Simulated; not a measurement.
# Ti3Al5: a test of stability by relaxation, part 2 of 3

Aim: for Ti3Al5, disturb the structure and relax it again and break the symmetry and see whether a relaxation comes back.

DFT PBEsol, scalar-relativistic, plane waves, PAW. Earlier steps stand in the parts before.

### 5 Relaxation of the disturbed structure

File input.yaml:

```yaml
crystal:
  lattice:
    - [3.8832951173, 0.0, 0.0]
    - [0.0, 3.8832951173, 0.0]
    - [0.0, 0.0, 8.296884963]
  atoms:
    - { symbol: Ti, position: [-0.0399012637, 0.0591085542, 0.4825503924] }
    - { symbol: Ti, position: [0.4600987363, 0.5591085542, -0.0174496076] }
    - { symbol: Ti, position: [0.4600987363, 0.5591085542, 0.4825503924] }
    - { symbol: Al, position: [0.0239407582, 0.4645348675, 0.2628213811] }
    - { symbol: Al, position: [0.0239407582, 0.4645348675, 0.7581181481] }
    - { symbol: Al, position: [0.5239407582, -0.0354651325, 0.2628213811] }
    - { symbol: Al, position: [0.5239407582, -0.0354651325, 0.7581181481] }
    - { symbol: Al, position: [0.0239407582, -0.0354651325, 0.0104697646] }
basis:
  ecutwfc: 420
kpoints:
  mp_grid: { grid: [10, 10, 4] }
hamiltonian:
  xc: pbesol
scf:
  occupations: { method: gaussian, width: 0.15 }
output:
  forces: true
  stress: true
  eigenvalues: true
relax:
  adjacent_minimum: "off"
  f_tol: 0.01
  max_steps: 80
  cell: { stress_tol: 0.1 }
```

Run with:

```
> dft run input.yaml --threads 2 --pin off --max-ram 5120MiB --backend cpu --events-out ev --progress --plain --runs-dir out
```

Standard output:

```text
Warning: RAYON_NUM_THREADS=2 ignored (pool sized by the plan → 2); use --threads N
Engine: dft, x86_64-unknown-linux-gnu
Pseudopotentials: kind: paw
Pseudopotential: Ti, paw, valence charge 12, recommended cutoff 420 eV (normal), Ti.paw
Pseudopotential: Al, paw, valence charge 3, recommended cutoff 420 eV (normal), Al.paw
Functional definition: PBEsol
  exchange = pbesol_x
  correlation = pbesol_c
Crystal: 8 atoms, lattice volume = 125.117 Å³
Basis set: ecut = 420 eV, 2483 PW (Γ), exchange–correlation on 54×54×120 points (8 copies of the dense FFT grid, shifted against one another)
Bands: 34, of which v1, the nominal top of the filled ones, is band 26 counted from 1 (25 counted from 0)
Symmetry: 1 space group operations
Space group: P1 (ITA 1), of the structure as read, at distance tolerance 5.0e-5 Å
k-points: 204 of 400 (time reversal used)
Non-local potential: Ti, projectors of the file, l = 0: 3, l = 1: 2, l = 2: 3, l = 3: 1
Non-local potential: Al, projectors of the file, l = 0: 2, l = 1: 2, l = 2: 1
PAW form: soft (Blöchl's): semilocal exchange-correlation on the pseudo side does not see the compensation charge
PAW frozen core: Ti, regenerated for the run's functional, and the local potential with it (the file was generated under x = pbe(κ = 0.804, μ = 0.2195149727645171), c = pbe(β = 0.06672455060314922))
PAW frozen core: Al, regenerated for the run's functional, and the local potential with it (the file was generated under x = pbe(κ = 0.804, μ = 0.2195149727645171), c = pbe(β = 0.06672455060314922))
PAW one-centre angular grid: Ti, 590 points (default); XC on 64 Gauss nodes
PAW one-centre angular grid: Al, 110 points (default); XC on 64 Gauss nodes
Initial density: superposition of atomic densities (neutral atoms: chi_scale 0, normalization atom), corrected by the library's trained network
Initial wavefunctions: pseudopotential atomic-orbital guess
Functional: x = pbesol(κ = 0.804, μ = 0.12345679012345678), c = pbesol(β = 0.046)
SCF iter   1: F=—  HF=-10045.174345 eV  |F-HF|=—  |Δ(HF+E_count)|=         —  Δρ=1.15e-2  dr2=5.10e-1  ethr=1.77e-3  ⟨swp⟩=6.4  Hψ=31845  notcnv=0
preconditioner: auto → Kerker (q_TF=auto, 2.349 Å⁻¹)  [metal: Δε(μ)=0.002 eV  Ē_g=4.668 eV  σ=0.150 eV  W_gap=0.01  n_scr=30 (ndim 8)  ℏωp=17.2 eV  f_vac=0.000  D(μ)=5.03/eV (n_scr^D=38)]
SCF iter   2: F=—  HF=-10045.147331 eV  |F-HF|=—  |Δ(HF+E_count)|=   2.70e-2  Δρ=5.28e-3  dr2=1.25e-1  ethr=1.00e-3  ⟨swp⟩=1.4  Hψ=8669  notcnv=0
SCF iter   3: F=—  HF=-10045.139379 eV  |F-HF|=—  |Δ(HF+E_count)|=   7.95e-3  Δρ=7.32e-4  dr2=8.08e-4  ethr=2.45e-4  ⟨swp⟩=1.9  Hψ=6904  notcnv=0
SCF iter   4: F=—  HF=-10045.139275 eV  |F-HF|=—  |Δ(HF+E_count)|=   1.04e-4  Δρ=1.93e-4  dr2=1.30e-4  ethr=1.58e-6  ⟨swp⟩=2.0  Hψ=8441  notcnv=0
SCF iter   5: F=—  HF=-10045.139257 eV  |F-HF|=—  |Δ(HF+E_count)|=   1.81e-5  Δρ=4.76e-5  dr2=5.39e-6  ethr=2.55e-7  ⟨swp⟩=2.0  Hψ=8244  notcnv=0
SCF iter   6: F=—  HF=-10045.139177 eV  |F-HF|=—  |Δ(HF+E_count)|=   8.01e-5  Δρ=1.26e-5  dr2=2.28e-7  ethr=1.06e-8  ⟨swp⟩=2.0  Hψ=9333  notcnv=0  defer=316
SCF iter   7: F=-10045.139177 eV  HF=-10045.139177 eV  |F-HF|=3.35e-9  |Δ(HF+E_count)|=   5.42e-8  Δρ=2.22e-6  dr2=6.61e-9  ethr=1.96e-10  ⟨swp⟩=9.2  Hψ=27976  notcnv=0
SCF 1 converged in 7 iterations: F = -10045.139177 eV  dr2 = 6.61e-9
relax step   1: F+E_penalty+E_count = -10045.13917660 eV  Δ(F+E_penalty+E_count) = +0.000e0 eV  max|allowed force component| = 3.969e0 eV/Å  Δτ_max = 0.0000 Å  P = +7.675 GPa  Ω = 125.117 Å³  (7 SCF iters, dr2 threshold 1.00e-7 eV, accepted)
Crystal: 8 atoms, lattice volume = 123.614 Å³
Basis set: ecut = 420 eV, 2423 PW (Γ), exchange–correlation on 54×54×120 points (8 copies of the dense FFT grid, shifted against one another)
Initial density: handed on by an earlier stage of this run
Initial wavefunctions: those handed on with the density
iter 1 solved again at ethr=1.50e-3 eV; its pass at ethr=3.10e-3 eV (dr2=7.64e-1 eV) is discarded
SCF iter   1: F=—  HF=-10047.333712 eV  |F-HF|=—  |Δ(HF+E_count)|=         —  Δρ=1.97e-2  dr2=7.63e-1  ethr=1.50e-3  ⟨swp⟩=1.0  Hψ=40212  notcnv=0
preconditioner: auto → Kerker (q_TF=auto, 2.354 Å⁻¹)  [metal: Δε(μ)=0.008 eV  Ē_g=4.771 eV  σ=0.150 eV  W_gap=0.03  n_scr=30 (ndim 8)  ℏωp=17.4 eV  f_vac=0.000  D(μ)=5.02/eV (n_scr^D=38)]
SCF iter   2: F=—  HF=-10047.213938 eV  |F-HF|=—  |Δ(HF+E_count)|=   1.20e-1  Δρ=1.01e-2  dr2=2.31e-1  ethr=1.50e-3  ⟨swp⟩=2.0  Hψ=8483  notcnv=0
SCF iter   3: F=—  HF=-10047.156921 eV  |F-HF|=—  |Δ(HF+E_count)|=   5.70e-2  Δρ=1.49e-3  dr2=5.43e-3  ethr=4.52e-4  ⟨swp⟩=2.0  Hψ=9078  notcnv=0
SCF iter   4: F=—  HF=-10047.155565 eV  |F-HF|=—  |Δ(HF+E_count)|=   1.36e-3  Δρ=3.89e-4  dr2=2.84e-4  ethr=1.07e-5  ⟨swp⟩=2.0  Hψ=9572  notcnv=0
SCF iter   5: F=—  HF=-10047.155547 eV  |F-HF|=—  |Δ(HF+E_count)|=   1.87e-5  Δρ=9.13e-5  dr2=9.81e-6  ethr=5.58e-7  ⟨swp⟩=2.0  Hψ=8984  notcnv=0
SCF iter   6: F=-10047.155544 eV  HF=-10047.155545 eV  |F-HF|=5.07e-7  |Δ(HF+E_count)|=   1.94e-6  Δρ=2.47e-5  dr2=7.19e-7  ethr=1.57e-9  ⟨swp⟩=7.3  Hψ=31924  notcnv=0
SCF 2 converged in 6 iterations: F = -10047.155544 eV  dr2 = 7.19e-7
relax step   2: F+E_penalty+E_count = -10047.15554430 eV  Δ(F+E_penalty+E_count) = -2.016e0 eV  max|allowed force component| = 1.491e0 eV/Å  Δτ_max = 0.1944 Å  P = +3.064 GPa  Ω = 123.614 Å³  energy of the carried Pulay correction = +4.218e-4 eV  (6 SCF iters, dr2 threshold 8.00e-7 eV, accepted)
Crystal: 8 atoms, lattice volume = 125.237 Å³
Basis set: ecut = 420 eV, 2467 PW (Γ), exchange–correlation on 54×54×120 points (8 copies of the dense FFT grid, shifted against one another)
iter 1 solved again at ethr=9.96e-4 eV; its pass at ethr=3.10e-3 eV (dr2=5.08e-1 eV) is discarded
SCF iter   1: F=—  HF=-10047.815065 eV  |F-HF|=—  |Δ(HF+E_count)|=         —  Δρ=1.50e-2  dr2=5.09e-1  ethr=9.96e-4  ⟨swp⟩=1.0  Hψ=39792  notcnv=0
preconditioner: auto → Kerker (q_TF=auto, 2.349 Å⁻¹)  [metal: Δε(μ)=0.004 eV  Ē_g=4.704 eV  σ=0.150 eV  W_gap=0.02  n_scr=30 (ndim 8)  ℏωp=17.2 eV  f_vac=0.000  D(μ)=5.44/eV (n_scr^D=54)]
SCF iter   2: F=—  HF=-10047.737704 eV  |F-HF|=—  |Δ(HF+E_count)|=   7.74e-2  Δρ=8.25e-3  dr2=1.87e-1  ethr=9.96e-4  ⟨swp⟩=1.0  Hψ=6936  notcnv=0
SCF iter   3: F=—  HF=-10047.695142 eV  |F-HF|=—  |Δ(HF+E_count)|=   4.26e-2  Δρ=7.24e-4  dr2=1.10e-3  ethr=3.67e-4  ⟨swp⟩=2.0  Hψ=9157  notcnv=0
SCF iter   4: F=—  HF=-10047.694992 eV  |F-HF|=—  |Δ(HF+E_count)|=   1.51e-4  Δρ=2.68e-4  dr2=9.28e-5  ethr=2.16e-6  ⟨swp⟩=2.0  Hψ=9753  notcnv=0
SCF iter   5: F=—  HF=-10047.694976 eV  |F-HF|=—  |Δ(HF+E_count)|=   1.54e-5  Δρ=7.21e-5  dr2=1.01e-5  ethr=1.82e-7  ⟨swp⟩=2.3  Hψ=9995  notcnv=0
SCF iter   6: F=-10047.694973 eV  HF=-10047.694974 eV  |F-HF|=5.82e-7  |Δ(HF+E_count)|=   2.14e-6  Δρ=1.66e-5  dr2=7.11e-7  ethr=1.57e-9  ⟨swp⟩=5.3  Hψ=32656  notcnv=0
SCF 3 converged in 6 iterations: F = -10047.694973 eV  dr2 = 7.11e-7
relax step   3: F+E_penalty+E_count = -10047.69497338 eV  Δ(F+E_penalty+E_count) = -5.394e-1 eV  max|allowed force component| = 3.803e-2 eV/Å  Δτ_max = 0.1571 Å  P = -0.128 GPa  Ω = 125.237 Å³  energy of the carried Pulay correction = -3.359e-5 eV  (6 SCF iters, dr2 threshold 8.00e-7 eV, accepted)
Crystal: 8 atoms, lattice volume = 125.134 Å³
iter 1 solved again at ethr=3.57e-6 eV; its pass at ethr=3.10e-3 eV (dr2=1.82e-3 eV) is discarded
SCF iter   1: F=—  HF=-10047.696166 eV  |F-HF|=—  |Δ(HF+E_count)|=         —  Δρ=6.38e-4  dr2=1.96e-3  ethr=3.57e-6  ⟨swp⟩=2.9  Hψ=33827  notcnv=0
preconditioner: auto → Kerker (q_TF=auto, 2.349 Å⁻¹)  [metal: Δε(μ)=0.003 eV  Ē_g=4.691 eV  σ=0.150 eV  W_gap=0.01  n_scr=30 (ndim 8)  ℏωp=17.2 eV  f_vac=0.000  D(μ)=5.35/eV (n_scr^D=46)]
SCF iter   2: F=—  HF=-10047.695979 eV  |F-HF|=—  |Δ(HF+E_count)|=   1.87e-4  Δρ=3.47e-4  dr2=7.09e-4  ethr=3.57e-6  ⟨swp⟩=1.0  Hψ=6936  notcnv=0
SCF iter   3: F=—  HF=-10047.695869 eV  |F-HF|=—  |Δ(HF+E_count)|=   1.10e-4  Δρ=4.05e-5  dr2=1.41e-5  ethr=1.39e-6  ⟨swp⟩=2.0  Hψ=8407  notcnv=0
SCF iter   4: F=—  HF=-10047.695852 eV  |F-HF|=—  |Δ(HF+E_count)|=   1.69e-5  Δρ=1.54e-5  dr2=6.36e-7  ethr=2.76e-8  ⟨swp⟩=2.0  Hψ=8645  notcnv=0
iter 5 did not close the SCF: its close was put off for the readings that it lacked (scf_convergence_deferred on its scf_iter line)
SCF iter   5: F=-10047.695852 eV  HF=-10047.695852 eV  |F-HF|=2.03e-8  |Δ(HF+E_count)|=   1.24e-7  Δρ=4.25e-6  dr2=2.77e-8  ethr=1.25e-9  ⟨swp⟩=2.0  Hψ=9426  notcnv=0
SCF iter   6: F=-10047.695852 eV  HF=-10047.695852 eV  |F-HF|=1.56e-9  |Δ(HF+E_count)|=   9.84e-9  Δρ=1.17e-6  dr2=1.72e-9  ethr=5.44e-11  ⟨swp⟩=1.8  Hψ=19806  notcnv=0
SCF 4 converged in 6 iterations: F = -10047.695852 eV  dr2 = 1.72e-9
relax step   4: F+E_penalty+E_count = -10047.69585165 eV  Δ(F+E_penalty+E_count) = -8.783e-4 eV  max|allowed force component| = 8.357e-4 eV/Å  Δτ_max = 0.0068 Å  P = -0.024 GPa  Ω = 125.134 Å³  energy of the carried Pulay correction = -4.854e-6 eV  (6 SCF iters, dr2 threshold 5.85e-7 eV, accepted)
Initial wavefunctions: pseudopotential atomic-orbital guess (no wavefunctions were taken with the density)
iter 1 solved again at ethr=5.48e-7 eV; its pass at ethr=3.10e-3 eV (dr2=2.79e-4 eV) is discarded
SCF iter   1: F=—  HF=-10047.695868 eV  |F-HF|=—  |Δ(HF+E_count)|=         —  Δρ=2.60e-6  dr2=8.38e-9  ethr=5.48e-7  ⟨swp⟩=2.9  Hψ=47729  notcnv=0
eigensolver tolerance schedule: the retry pair's looser diagonalisation over-reported the residual by 33325.76 of it (diagonalisation noise at an unbounded share of the residual, at the tolerance the schedule requests for it); recorded, not acted on — ethr = c·dr2/N_el stays at c = 1.0e-1
preconditioner: auto → Kerker (q_TF=auto, 2.349 Å⁻¹)  [metal: Δε(μ)=0.001 eV  Ē_g=4.691 eV  σ=0.150 eV  W_gap=0.01  n_scr=30 (ndim 8)  ℏωp=17.2 eV  f_vac=0.000  D(μ)=5.35/eV (n_scr^D=46)]
SCF iter   2: F=—  HF=-10047.695861 eV  |F-HF|=—  |Δ(HF+E_count)|=   7.53e-6  Δρ=9.95e-7  dr2=1.26e-9  ethr=1.64e-11  ⟨swp⟩=3.0  Hψ=14021  notcnv=0
SCF iter   3: F=—  HF=-10047.695861 eV  |F-HF|=—  |Δ(HF+E_count)|=  3.82e-11  Δρ=6.49e-7  dr2=5.50e-10  ethr=2.47e-12  ⟨swp⟩=1.0  Hψ=6936  notcnv=0
iter 4 did not close the SCF: its close was put off for the readings that it lacked (scf_convergence_deferred on its scf_iter line)
SCF iter   4: F=-10047.695861 eV  HF=-10047.695861 eV  |F-HF|=7.28e-12  |Δ(HF+E_count)|=  4.18e-11  Δρ=7.90e-8  dr2=1.23e-11  ethr=1.08e-12  ⟨swp⟩=2.2  Hψ=9008  notcnv=0
iter 5 did not close the SCF: its close was put off for the readings that it lacked (scf_convergence_deferred on its scf_iter line)
SCF iter   5: F=-10047.695861 eV  HF=-10047.695861 eV  |F-HF|=1.82e-12  |Δ(HF+E_count)|=  7.28e-12  Δρ=3.41e-8  dr2=1.25e-12  ethr=1.00e-12  ⟨swp⟩=1.0  Hψ=6936  notcnv=0
iter 6 did not close the SCF: its close was put off for the readings that it lacked (scf_convergence_deferred on its scf_iter line)
SCF iter   6: F=-10047.695861 eV  HF=-10047.695861 eV  |F-HF|=3.64e-12  |Δ(HF+E_count)|=  3.64e-12  Δρ=1.65e-8  dr2=2.66e-13  ethr=1.00e-12  ⟨swp⟩=1.0  Hψ=6936  notcnv=0
iter 7 did not close the SCF: its close was put off for the readings that it lacked (scf_convergence_deferred on its scf_iter line)
SCF iter   7: F=-10047.695861 eV  HF=-10047.695861 eV  |F-HF|=1.82e-12  |Δ(HF+E_count)|=  1.82e-12  Δρ=6.07e-9  dr2=5.34e-14  ethr=1.00e-12  ⟨swp⟩=1.0  Hψ=6936  notcnv=0
SCF iter   8: F=-10047.695861 eV  HF=-10047.695861 eV  |F-HF|=1.82e-12  |Δ(HF+E_count)|=    0.00e0  Δρ=3.42e-9  dr2=1.71e-14  ethr=1.00e-12  ⟨swp⟩=1.0  Hψ=14723  notcnv=0
SCF 5 converged in 8 iterations: F = -10047.695861 eV  dr2 = 1.71e-14
relax step   5: F+E_penalty+E_count = -10047.69586076 eV  Δ(F+E_penalty+E_count) = -9.111e-6 eV  max|allowed force component| = 8.435e-4 eV/Å  Δτ_max = 0.0000 Å  P = -0.024 GPa  Ω = 125.134 Å³  stress off target by 6.77e-2 GPa  SCF on the basis re-selected at this cell (its energy is not comparable with the rows above)  (8 SCF iters)
basis re-selected at this cell: Δ(F+E_penalty+E_count) = -9.111e-6 eV, ΔP = +0.000 GPa vs the last step (what re-selecting the basis moved, of the pressure what is left beyond the Pulay correction that the steps carried, after the strain that the cell walked since its last selection, with what the two solves' SCF thresholds leave and, on support functions, any second-order correction that the steps lacked; it is no measure of the basis error at this ecutwfc). This SCF's stress stands 6.77e-2 GPa from its target on what of the cell is left free (relax.cell.stress_tol is 1.00e-1 GPa) and its largest allowed force component is 8.43e-4 eV/Å (relax.f_tol is 1.00e-2 eV/Å): within both
SCF converged after 8 iterations
Free energy (F): -10047.695861 eV
Harris-Foulkes:  -10047.695861 eV  (|F-HF|=1.82e-12)
Internal energy: -10047.635629 eV  (E = F + TS)
E sigma→0 (E₀):  -10047.665745 eV
Entropy (-TS):   -0.060232 eV (-7.529 meV/atom)
Fermi energy:    10.593149 eV
--- Per-component energies (eV) ---
  E_band       = -471.074150
  E_kinetic    = 940.371479
  E_local      = -3679.473764  (includes V_loc(G=0)·N_el)
  E_nonlocal   = 83.178569
  E_hartree    = 1616.558397
  E_xc         = -490.831885
  E_vxc        = -515.148420  (∫ρ·V_xc dr)
  E_paw        = -5343.921413  (= ΣΔE_a)
  E_vpaw       = -533.119150  (= ΣTr[D̂ρ^β])
  E_aug_tail   = 0.000337  (compensation charges beyond the density's cutoff)
  E_ewald      = -3174.031197
  E_core_change = 0.513848  (= ΣΔE_core)
  E_smearing   = -0.060232  (= −TS)
  E_closure    = 0.000000  (closes the sum)
  Σ components = -10047.695861   (vs F -10047.695861, Δ=0.00e0)
--- Forces (eV/Å), atoms counted from 1 ---
  atom   1  Ti     0.00019695    -0.00030346    -0.00024196
  atom   2  Ti    -0.00010737     0.00030262    -0.00055014
  atom   3  Ti     0.00017059    -0.00028748     0.00069667
  atom   4  Al     0.00005696     0.00010159    -0.00084350
  atom   5  Al    -0.00009417     0.00014655     0.00082683
  atom   6  Al     0.00002496    -0.00008716    -0.00044322
  atom   7  Al    -0.00011230    -0.00008685     0.00042952
  atom   8  Al    -0.00013563     0.00021419     0.00012578
  max |Σ_I F_I| component: 1.27e-8 eV/Å
--- Stress (GPa, compression-positive) ---
       -0.016342       0.022531      -0.002057
        0.022531       0.011630      -0.006374
       -0.002057      -0.006374      -0.067160
  P = ⅓ Tr σ = -0.0240 GPa (-0.240 kbar)
--- Band table (eV; the first three rows and the last of 204) ---
  k-point 0: bands = ["-45.8484", "-45.7054", "-45.3643", "-22.2511", "-22.2509", "-22.2508", "-22.2361", "-22.1839", "-22.1834", "-21.8351", "-21.5982", "-21.5975", "0.7030", "2.3775", "4.0567", "7.5557", "8.2300", "8.6129", "8.6157", "8.6844", "8.9806", "9.6534", "9.6581", "9.7725", "10.4113", "10.7734", "10.7746", "11.2686", "11.5917", "12.6947", "12.7983", "12.8444", "12.8471", "13.3035"]
  k-point 1: bands = ["-45.8484", "-45.7054", "-45.3643", "-22.2511", "-22.2508", "-22.2493", "-22.2376", "-22.1839", "-22.1834", "-21.8351", "-21.5982", "-21.5975", "0.8135", "2.0005", "4.6508", "7.2784", "7.5859", "8.6158", "8.6436", "8.6465", "9.5343", "9.5381", "9.6372", "9.7737", "10.5398", "10.9904", "10.9925", "11.2657", "11.2781", "12.7793", "12.7815", "12.8978", "12.9345", "12.9365"]
  k-point 2: bands = ["-45.8484", "-45.7054", "-45.3643", "-22.2511", "-22.2508", "-22.2472", "-22.2398", "-22.1839", "-22.1834", "-21.8351", "-21.5982", "-21.5975", "0.9881", "1.6397", "5.5174", "6.2764", "7.6195", "8.5456", "8.6793", "8.6824", "9.4281", "9.4313", "9.7749", "10.1432", "10.5009", "10.9924", "11.2410", "11.2440", "11.2628", "12.4692", "12.4718", "12.8598", "12.8624", "13.0530"]
  k-point 203: bands = ["-45.8464", "-45.6839", "-45.3825", "-22.2716", "-22.2713", "-22.2689", "-22.2686", "-22.2425", "-22.2204", "-21.8460", "-21.5485", "-21.5479", "4.6490", "5.3725", "5.3750", "6.0530", "6.0558", "6.0975", "6.4734", "6.6235", "8.1596", "8.1610", "9.5264", "9.5282", "9.5297", "9.8058", "10.1134", "11.9219", "12.0033", "12.2325", "12.4387", "12.6359", "12.8203", "12.9460"]
--- Relaxed structure (4 steps of the walk, 4 accepted, 1 SCFs on fresh bases) ---
  F+E_penalty+E_count = -10047.69586076 eV   max|allowed force component| = 8.435e-4 eV/Å   (the final SCF, on the basis selected at the relaxed cell)
  cell:  # Å, volume = 125.1343 Å³
    - [3.8851555766501056, -0.0004411980585652723, 3.7160418342046365e-5]
    - [-0.0004411980585652723, 3.884103465647075, 0.0001223029289177208]
    - [7.93953863530417e-5, 0.0002613072921879358, 8.292339192042945]
  atoms:
    - { symbol: Ti, position: [-8.45016636973e-6, 1.3983647828176504e-5, 0.5000048325998949] }
    - { symbol: Ti, position: [0.5000065986214665, 0.4999856174717026, 2.5340862755911287e-5] }
    - { symbol: Ti, position: [0.49999136437418357, 0.5000151881113731, 0.49996725992344504] }
    - { symbol: Al, position: [-3.2650244076620445e-6, 0.5000029131546276, 0.2523849184472744] }
    - { symbol: Al, position: [2.6523890497911125e-6, 0.4999916686089778, 0.7476196578479118] }
    - { symbol: Al, position: [0.49999760051677905, 1.0315697741822665e-5, 0.2523755914404856] }
    - { symbol: Al, position: [0.5000045261948657, -2.8845919927600647e-6, 0.747628937912273] }
    - { symbol: Al, position: [8.97299443294667e-6, -1.6802000258109204e-5, -6.538834040719506e-6] }
```

It took 3.1 min on 2 threads of Intel Xeon Platinum 8259CL at 2.50GHz (Skylake/Cascade Lake), shared host; peak memory 0.97 GiB.

The steps of the relaxation:

| step | energy from step 1 (eV/cell) | largest force component (eV/Å) | pressure (GPa) | volume (Å³) |
| --- | --- | --- | --- | --- |
| 1 | 0.0000 | 3.9689 | 7.68 | 125.12 |
| 2 | -2.0164 | 1.4910 | 3.06 | 123.61 |
| 3 | -2.5558 | 0.0380 | -0.13 | 125.24 |
| 4 | -2.5567 | 0.0008 | -0.02 | 125.13 |
| 5 | -2.5567 | 0.0008 | -0.02 | 125.13 |

Step 1 is the start. Step 5 repeats the geometry before it on a plane-wave basis chosen anew for that cell, so its energy need not be comparable with the rows above.

|  | before | after | change |
| --- | --- | --- | --- |
| a (Å) | 3.883 | 3.885 | 0.0 % |
| b (Å) | 3.883 | 3.884 | 0.0 % |
| c (Å) | 8.297 | 8.292 | -0.1 % |
| γ (°) | 90.00 | 90.01 | 0.0 % |
| volume (Å³/atom) | 15.64 | 15.64 | 0.0 % |
| shortest distance (Å) | 2.324 | 2.747 | +18.2 % |
| space group (0.01 Å) | P1 | P4/mmm | changed |

[end of part 2 of 3]
